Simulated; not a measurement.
# Ba: single points about a listed cell

Each case is one self-consistent run.

Computed with an electronic-structure code (DFT PBE, scalar-relativistic, plane waves, PAW, unless a step's input says otherwise).

1 further run of the same task is left out (set aside as unsound or not needed).

## Step 1: Starting point

Symmetry: Im-3m, No. 229, cubic system. Conventional cell: a = 5.000 Å, b = 5.000 Å, c = 5.000 Å, α = 90.00°, β = 90.00°, γ = 90.00°. Ba (site symmetry m-3m) has 8 Ba at 4.33 Å as nearest neighbours.

As a file:

```cif
data_structure
_symmetry_space_group_name_H-M 'Im-3m'
_symmetry_Int_Tables_number 229
_cell_length_a 5.0000
_cell_length_b 5.0000
_cell_length_c 5.0000
_cell_angle_alpha 90.000
_cell_angle_beta 90.000
_cell_angle_gamma 90.000
_cell_volume 125.00
loop_
_atom_site_label
_atom_site_type_symbol
_atom_site_symmetry_multiplicity
_atom_site_Wyckoff_symbol
_atom_site_fract_x
_atom_site_fract_y
_atom_site_fract_z
_atom_site_occupancy
Ba1 Ba 2 a 0.00000 0.00000 0.00000 1
```

The structure comes from the Crystallography Open Database.

## Step 2: A distortion of lower symmetry

Against the listed cell: strain xx, yy, zz, yz, xz, xy = -2.0, -2.0, -3.5, +0.0, +0.0, +0.0 %.

File input.yaml:

```yaml
crystal:
  lattice:
    - [-2.45075, 2.45075, 2.41325]
    - [2.45075, -2.45075, 2.41325]
    - [2.45075, 2.45075, -2.41325]
  atoms:
    - { symbol: Ba, position: [0.0, 0.0, 0.0] }
basis:
  ecutwfc: 420
kpoints:
  mp_grid: { grid: [10, 10, 10] }
hamiltonian:
  xc: pbe
scf:
  occupations: { method: gaussian, width: 0.1 }
output:
  forces: true
  stress: true
  eigenvalues: true
```

The run is started by

```sh
$ dft run input.yaml --threads 1 --pin off --max-ram 1331MiB --backend cpu --events-out ev --progress --plain --runs-dir out
```

The program printed, shortened:

```text
Warning: RAYON_NUM_THREADS=1 ignored (pool sized by the plan → 1); use --threads N
[...]
Pseudopotentials: kind: paw
Pseudopotential: Ba, paw, valence charge 10, recommended cutoff 420 eV (normal), Ba.paw
Functional definition: PBE
[...]
Crystal: 1 atoms, lattice volume = 57.978 Å³
Basis set: ecut = 420 eV, 1133 PW (Γ), exchange–correlation on 60×60×60 points (8 copies of the dense FFT grid, shifted against one another)
Bands: 9, of which v1, the nominal top of the filled ones, is band 5 counted from 1 (4 counted from 0)
Symmetry: 16 space group operations
Space group: I4/mmm (ITA 139), of the structure as read, at distance tolerance 3.9e-5 Å
k-points: 102 of 1000
[...]
SCF iter   1: F=—  HF=-5949.528302 eV  |F-HF|=—  |Δ(HF+E_count)|=         —  Δρ=1.19e-3  dr2=1.15e-3  ethr=1.77e-3  ⟨swp⟩=7.7  Hψ=9112  notcnv=0
[...]
SCF iter   6: F=-5949.528557 eV  HF=-5949.528557 eV  |F-HF|=9.66e-10  |Δ(HF+E_count)|=   1.52e-8  Δρ=1.61e-6  dr2=1.95e-9  ethr=5.50e-10  ⟨swp⟩=3.1  Hψ=3800  notcnv=0
[...]
SCF converged after 6 iterations
Free energy (F): -5949.528557 eV
[...]
E sigma→0 (E₀):  -5949.524942 eV
Entropy (-TS):   -0.007229 eV (-7.229 meV/atom)
Fermi energy:    6.460043 eV
[...]
--- Forces (eV/Å), atoms counted from 1 ---
  atom   1  Ba     0.00000000     0.00000000    -0.00000000
[...]
--- Stress (GPa, compression-positive) ---
        0.842781       0.000000       0.000000
        0.000000       0.842781       0.000000
        0.000000       0.000000       0.926705
  P = ⅓ Tr σ = 0.8708 GPa (8.708 kbar)
--- Band table (eV; the first three rows and the last of 102) ---
  k-point 0: bands = ["-22.2490", "-7.1464", "-7.1464", "-7.1459", "3.7085", "8.3470", "8.4484", "8.4484", "9.8513"]
[...]
```

It took 6.6 s on 1 thread of an x86-64 CPU, shared host; peak memory 0.37 GiB.

## Step 3: A distortion that keeps the symmetry

The change: strain xx, yy, zz, yz, xz, xy = +0.2, +0.2, +0.2, +0.0, +0.0, +0.0 %.

File input.yaml:

```yaml
crystal:
  lattice:
    - [-2.505575, 2.505575, 2.505575]
    - [2.505575, -2.505575, 2.505575]
    - [2.505575, 2.505575, -2.505575]
  atoms:
    - { symbol: Ba, position: [0.0, 0.0, 0.0] }
basis:
  ecutwfc: 420
kpoints:
  mp_grid: { grid: [12, 12, 12] }
hamiltonian:
  xc: pbe
scf:
  occupations: { method: gaussian, width: 0.1 }
output:
  forces: true
  stress: true
  eigenvalues: true
```

The run is started by

```sh
$ dft run input.yaml --threads 1 --pin off --max-ram 1331MiB --backend cpu --events-out ev --progress --plain --runs-dir out
```

The program printed, shortened:

```text
Warning: RAYON_NUM_THREADS=1 ignored (pool sized by the plan → 1); use --threads N
[...]
[... 3 set-up lines as earlier in the session ...]
[...]
Crystal: 1 atoms, lattice volume = 62.919 Å³
Basis set: ecut = 420 eV, 1253 PW (Γ), exchange–correlation on 60×60×60 points (8 copies of the dense FFT grid, shifted against one another)
Bands: 9, of which v1, the nominal top of the filled ones, is band 5 counted from 1 (4 counted from 0)
Symmetry: 48 space group operations
Space group: Im-3m (ITA 229), of the structure as read, at distance tolerance 4.0e-5 Å
k-points: 72 of 1728
[...]
SCF iter   1: F=—  HF=-5949.543048 eV  |F-HF|=—  |Δ(HF+E_count)|=         —  Δρ=9.99e-4  dr2=9.47e-4  ethr=1.77e-3  ⟨swp⟩=7.5  Hψ=6361  notcnv=0
[...]
SCF iter   6: F=-5949.543061 eV  HF=-5949.543061 eV  |F-HF|=1.40e-9  |Δ(HF+E_count)|=   1.55e-8  Δρ=1.67e-6  dr2=2.13e-9  ethr=6.17e-10  ⟨swp⟩=3.1  Hψ=2539  notcnv=0
[...]
SCF converged after 6 iterations
Free energy (F): -5949.543061 eV
[...]
E sigma→0 (E₀):  -5949.539831 eV
Entropy (-TS):   -0.006461 eV (-6.461 meV/atom)
Fermi energy:    5.838951 eV
[...]
--- Forces (eV/Å), atoms counted from 1 ---
  atom   1  Ba     0.00000000    -0.00000000     0.00000000
[...]
--- Stress (GPa, compression-positive) ---
        0.047047      -0.000000       0.000000
        0.000000       0.047047       0.000000
       -0.000000       0.000000       0.047047
  P = ⅓ Tr σ = 0.0470 GPa (0.470 kbar)
--- Band table (eV; the first three rows and the last of 72) ---
  k-point 0: bands = ["-23.0216", "-7.9723", "-7.9723", "-7.9723", "3.1024", "7.6831", "7.6831", "7.6831", "9.0850"]
[...]
```

It took 5 s on 1 thread of an x86-64 CPU, shared host; peak memory 0.36 GiB.

## Step 4: A change within the space group

The change: strain xx, yy, zz, yz, xz, xy = -1.7, -1.7, -1.7, +0.0, +0.0, +0.0 %.

input.yaml: that of step 3 with these lines changed.

```diff
@@ -2,5 +2,5 @@
   lattice:
-    - [-2.505575, 2.505575, 2.505575]
-    - [2.505575, -2.505575, 2.505575]
-    - [2.505575, 2.505575, -2.505575]
+    - [-2.457925, 2.457925, 2.457925]
+    - [2.457925, -2.457925, 2.457925]
+    - [2.457925, 2.457925, -2.457925]
   atoms:
```

The run is started by

```sh
$ dft run input.yaml --threads 1 --pin off --max-ram 1331MiB --backend cpu --events-out ev --progress --plain --runs-dir out
```

The program printed, shortened:

```text
Warning: RAYON_NUM_THREADS=1 ignored (pool sized by the plan → 1); use --threads N
[...]
[... 3 set-up lines as earlier in the session ...]
[...]
Crystal: 1 atoms, lattice volume = 59.397 Å³
Basis set: ecut = 420 eV, 1157 PW (Γ), exchange–correlation on 60×60×60 points (8 copies of the dense FFT grid, shifted against one another)
Bands: 9, of which v1, the nominal top of the filled ones, is band 5 counted from 1 (4 counted from 0)
[... 1 set-up line as earlier in the session ...]
Space group: Im-3m (ITA 229), of the structure as read, at distance tolerance 3.9e-5 Å
k-points: 72 of 1728
[...]
SCF iter   1: F=—  HF=-5949.536216 eV  |F-HF|=—  |Δ(HF+E_count)|=         —  Δρ=1.11e-3  dr2=1.08e-3  ethr=1.77e-3  ⟨swp⟩=7.6  Hψ=6390  notcnv=0
[...]
SCF iter   6: F=-5949.536364 eV  HF=-5949.536364 eV  |F-HF|=1.15e-9  |Δ(HF+E_count)|=   1.70e-8  Δρ=1.79e-6  dr2=2.40e-9  ethr=6.71e-10  ⟨swp⟩=3.1  Hψ=2758  notcnv=0
[...]
SCF converged after 6 iterations
Free energy (F): -5949.536364 eV
[...]
E sigma→0 (E₀):  -5949.533150 eV
Entropy (-TS):   -0.006430 eV (-6.430 meV/atom)
Fermi energy:    6.283863 eV
[...]
--- Forces (eV/Å), atoms counted from 1 ---
  atom   1  Ba     0.00000000    -0.00000000    -0.00000000
[...]
--- Stress (GPa, compression-positive) ---
        0.581040       0.000000      -0.000000
        0.000000       0.581040       0.000000
       -0.000000      -0.000000       0.581040
  P = ⅓ Tr σ = 0.5810 GPa (5.810 kbar)
--- Band table (eV; the first three rows and the last of 72) ---
  k-point 0: bands = ["-22.4814", "-7.3962", "-7.3962", "-7.3962", "3.5227", "8.1931", "8.1931", "8.1931", "9.6723"]
[...]
```

Wall time 5.1 s (1 thread of an x86-64 CPU, shared host); peak memory 0.36 GiB.

## Step 5: A change within the space group

Against the listed cell: strain xx, yy, zz, yz, xz, xy = +4.0, +4.0, +4.0, +0.0, +0.0, +0.0 %.

input.yaml: that of step 4 with these lines changed.

```diff
@@ -2,5 +2,5 @@
   lattice:
-    - [-2.457925, 2.457925, 2.457925]
-    - [2.457925, -2.457925, 2.457925]
-    - [2.457925, 2.457925, -2.457925]
+    - [-2.599475, 2.599475, 2.599475]
+    - [2.599475, -2.599475, 2.599475]
+    - [2.599475, 2.599475, -2.599475]
   atoms:
```

The run is started by

```sh
$ dft run input.yaml --threads 1 --pin off --max-ram 1331MiB --backend cpu --events-out ev --progress --plain --runs-dir out
```

The program printed, shortened:

```text
Warning: RAYON_NUM_THREADS=1 ignored (pool sized by the plan → 1); use --threads N
[...]
[... 3 set-up lines as earlier in the session ...]
[...]
Crystal: 1 atoms, lattice volume = 70.261 Å³
Basis set: ecut = 420 eV, 1409 PW (Γ), exchange–correlation on 64×64×64 points (8 copies of the dense FFT grid, shifted against one another)
Bands: 9, of which v1, the nominal top of the filled ones, is band 5 counted from 1 (4 counted from 0)
[... 1 set-up line as earlier in the session ...]
Space group: Im-3m (ITA 229), of the structure as read, at distance tolerance 4.1e-5 Å
k-points: 72 of 1728
[...]
SCF iter   1: F=—  HF=-5949.524947 eV  |F-HF|=—  |Δ(HF+E_count)|=         —  Δρ=8.06e-4  dr2=6.61e-4  ethr=1.77e-3  ⟨swp⟩=7.5  Hψ=6303  notcnv=0
[...]
SCF iter   6: F=-5949.525065 eV  HF=-5949.525065 eV  |F-HF|=1.27e-9  |Δ(HF+E_count)|=   1.78e-8  Δρ=1.20e-6  dr2=1.56e-9  ethr=2.06e-10  ⟨swp⟩=2.4  Hψ=2471  notcnv=0
[...]
SCF converged after 6 iterations
Free energy (F): -5949.525065 eV
[...]
E sigma→0 (E₀):  -5949.522009 eV
Entropy (-TS):   -0.006112 eV (-6.112 meV/atom)
Fermi energy:    5.055186 eV
[...]
--- Forces (eV/Å), atoms counted from 1 ---
  atom   1  Ba     0.00000000    -0.00000000    -0.00000000
[...]
--- Stress (GPa, compression-positive) ---
       -0.776360      -0.000000      -0.000000
        0.000000      -0.776360       0.000000
       -0.000000       0.000000      -0.776360
  P = ⅓ Tr σ = -0.7764 GPa (-7.764 kbar)
--- Band table (eV; the first three rows and the last of 72) ---
  k-point 0: bands = ["-24.0094", "-9.0098", "-9.0098", "-9.0098", "2.3801", "6.7678", "6.7678", "6.7678", "8.0302"]
[...]
```

Run time: 6.2 s. Hardware: 1 thread of an x86-64 CPU, shared host; peak memory 0.37 GiB.

## Step 6: A distortion that keeps the symmetry

Against the listed cell: strain xx, yy, zz, yz, xz, xy = +3.4, +3.4, +3.4, +0.0, +0.0, +0.0 %.

input.yaml: that of step 5 with these lines changed.

```diff
@@ -2,5 +2,5 @@
   lattice:
-    - [-2.599475, 2.599475, 2.599475]
-    - [2.599475, -2.599475, 2.599475]
-    - [2.599475, 2.599475, -2.599475]
+    - [-2.58445, 2.58445, 2.58445]
+    - [2.58445, -2.58445, 2.58445]
+    - [2.58445, 2.58445, -2.58445]
   atoms:
```

The run is started by

```sh
$ dft run input.yaml --threads 1 --pin off --max-ram 1331MiB --backend cpu --events-out ev --progress --plain --runs-dir out
```

The program printed, shortened:

```text
Warning: RAYON_NUM_THREADS=1 ignored (pool sized by the plan → 1); use --threads N
[...]
[... 3 set-up lines as earlier in the session ...]
[...]
Crystal: 1 atoms, lattice volume = 69.050 Å³
Basis set: ecut = 420 eV, 1409 PW (Γ), exchange–correlation on 60×60×60 points (8 copies of the dense FFT grid, shifted against one another)
Bands: 9, of which v1, the nominal top of the filled ones, is band 5 counted from 1 (4 counted from 0)
[... 2 set-up lines as earlier in the session ...]
k-points: 72 of 1728
[...]
SCF iter   1: F=—  HF=-5949.530496 eV  |F-HF|=—  |Δ(HF+E_count)|=         —  Δρ=8.28e-4  dr2=7.00e-4  ethr=1.77e-3  ⟨swp⟩=7.5  Hψ=6305  notcnv=0
[...]
SCF iter   6: F=-5949.530510 eV  HF=-5949.530510 eV  |F-HF|=1.11e-9  |Δ(HF+E_count)|=   1.89e-8  Δρ=1.16e-6  dr2=1.22e-9  ethr=1.74e-10  ⟨swp⟩=2.7  Hψ=2304  notcnv=0
[...]
SCF converged after 6 iterations
Free energy (F): -5949.530510 eV
[...]
E sigma→0 (E₀):  -5949.527461 eV
Entropy (-TS):   -0.006098 eV (-6.098 meV/atom)
Fermi energy:    5.172314 eV
[...]
--- Forces (eV/Å), atoms counted from 1 ---
  atom   1  Ba     0.00000000    -0.00000000    -0.00000000
[...]
--- Stress (GPa, compression-positive) ---
       -0.662798       0.000000       0.000000
       -0.000000      -0.662798      -0.000000
       -0.000000       0.000000      -0.662798
  P = ⅓ Tr σ = -0.6628 GPa (-6.628 kbar)
--- Band table (eV; the first three rows and the last of 72) ---
  k-point 0: bands = ["-23.8579", "-8.8519", "-8.8519", "-8.8519", "2.4872", "6.9068", "6.9068", "6.9068", "8.1905"]
[...]
```

Wall time 5.8 s (1 thread of an x86-64 CPU, shared host); peak memory 0.37 GiB.

(Continued in part 2 of 2.)
